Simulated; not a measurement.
# LaAu: what a guessed cell relaxes into, part 2 of 2

The task: take a trial cell of LaAu to zero force and stress.

DFT PBE, scalar-relativistic, plane waves, PAW. Earlier steps stand in the parts before.

### Step 4. Full relaxation

The end of the coarse run is made exact in the group found at a tolerance of 0.06 Å and reduced to its primitive cell.

input.yaml

```yaml
crystal:
  lattice:
    - [0.0, 3.1249511155, 3.1249511155]
    - [3.1249511155, 0.0, 3.1249511155]
    - [3.1249511155, 3.1249511155, 0.0]
  atoms:
    - { symbol: La, position: [0.0, 0.0, 0.0] }
    - { symbol: Au, position: [0.5, 0.5, 0.5] }
basis:
  ecutwfc: 420
kpoints:
  mp_grid: { grid: [16, 16, 16] }
hamiltonian:
  xc: pbe
scf:
  occupations: { method: gaussian, width: 0.1 }
output:
  forces: true
  stress: true
  eigenvalues: true
relax:
  adjacent_minimum: "off"
  f_tol: 0.01
  max_steps: 80
  cell: { stress_tol: 0.05 }
```

Launch:

```bash
> dft run input.yaml --threads 1 --pin off --max-ram 2048MiB --backend cpu --events-out ev --progress --plain --runs-dir out
```

Standard output, cut to the lines that bear on the results:

```text
Warning: RAYON_NUM_THREADS=1 ignored (pool sized by the plan → 1); use --threads N
[...]
Pseudopotentials: kind: paw
Pseudopotential: La, paw, valence charge 11, recommended cutoff 420 eV (normal), La.paw
Pseudopotential: Au, paw, valence charge 19, recommended cutoff 420 eV (normal), Au.paw
Functional definition: PBE
[...]
Crystal: 2 atoms, lattice volume = 61.032 Å³
Basis set: ecut = 420 eV, 1243 PW (Γ), exchange–correlation on 60×60×60 points (8 copies of the dense FFT grid, shifted against one another)
Bands: 19, of which v1, the nominal top of the filled ones, is band 15 counted from 1 (14 counted from 0)
Symmetry: 48 space group operations
Space group: Fm-3m (ITA 225), of the structure as read, at distance tolerance 3.9e-5 Å
k-points: 145 of 4096
[...]
SCF iter   1: F=—  HF=-19400.839120 eV  |F-HF|=—  |Δ(HF+E_count)|=         —  Δρ=2.49e-3  dr2=5.04e-3  ethr=1.77e-3  ⟨swp⟩=4.2  Hψ=10861  notcnv=0
[...]
       -0.029839      -0.000000       0.000000
       -0.000000      -0.029839      -0.000000
        0.000000      -0.000000      -0.029839
  P = ⅓ Tr σ = -0.0298 GPa (-0.298 kbar)
--- Band table (eV; the first three rows and the last of 145) ---
  k-point 0: bands = ["-93.8931", "-45.2999", "-45.2999", "-45.2999", "-20.7644", "-4.3171", "-4.3171", "-4.3171", "6.4357", "7.0396", "7.0396", "7.3139", "7.3139", "7.3139", "13.6330", "13.6330", "13.6330", "13.6400", "14.0854"]
[...]
--- Relaxed structure (2 steps of the walk, 2 accepted, 1 SCFs on fresh bases) ---
  F+E_penalty+E_count = -19400.83853570 eV   max|allowed force component| = 3.405e-29 eV/Å   (the final SCF, on the basis selected at the relaxed cell)
  cell:  # Å, volume = 61.1229 Å³
    - [0.0, 3.1264970939350216, 3.1264970939350216]
    - [3.1264970939350216, 5.304221559327021e-36, 3.1264970939350216]
    - [3.1264970939350216, 3.1264970939350216, -7.434208522911955e-36]
  atoms:
    - { symbol: La, position: [-1.0271787052040982e-35, 9.308807015912141e-36, 7.382846943654456e-36] }
    - { symbol: Au, position: [0.5, 0.5, 0.5] }
```

It took 24 s on 1 thread of Arm Neoverse V2, shared host; peak memory 0.45 GiB.

Step by step:

```
step  energy from step 1 (eV/cell)  largest force component (eV/Å)  pressure (GPa)  volume (Å³)
   1                        0.0000                          0.0000            0.05        61.03
   2                        0.0000                          0.0000           -0.03        61.12
   3                        0.0000                          0.0000           -0.03        61.12
```

Step 1 is the start. Step 3 repeats the geometry before it on a plane-wave basis chosen anew for that cell, so its energy need not be comparable with the rows above.

Lengths and angles in the start's conventional setting:

|  | before | after | change |
| --- | --- | --- | --- |
| a (Å) | 6.250 | 6.253 | 0.0 % |
| b (Å) | 6.250 | 6.253 | 0.0 % |
| c (Å) | 6.250 | 6.253 | 0.0 % |
| volume (Å³/atom) | 30.52 | 30.56 | +0.1 % |
| shortest distance (Å) | 3.125 | 3.126 | 0.0 % |
| space group (0.01 Å) | Fm-3m | Fm-3m | same |

The run keeps the 48 symmetry operations of the start, so it could not have lowered the symmetry.

### Step 5. Summary of results

This closing draws on all 2 parts. Changes of volume or cell count from the first structure of part 1.

```
                              quantity                                                                      value
symmetry at the end (tolerance 0.05 Å)                                                space group Fm-3m (No. 225)
                     conventional cell  a = 6.253 Å, b = 6.253 Å, c = 6.253 Å, α = 90.00°, β = 90.00°, γ = 90.00°
                                volume                                                              30.56 Å³/atom
              energy over the elements                                                              -0.70 eV/atom
                       gap on the mesh                                                               none (metal)
```

The space group Fm-3m (No. 225) is kept, and the volume per atom grows by 20.5 % from the first guess. It lies below the elements, which doesn't yet make it stable: competing phases were not computed in this session. No finished test with a distortion of lower symmetry is shown, so the end may be a saddle point. Spin-orbit coupling is left out for Au, La.
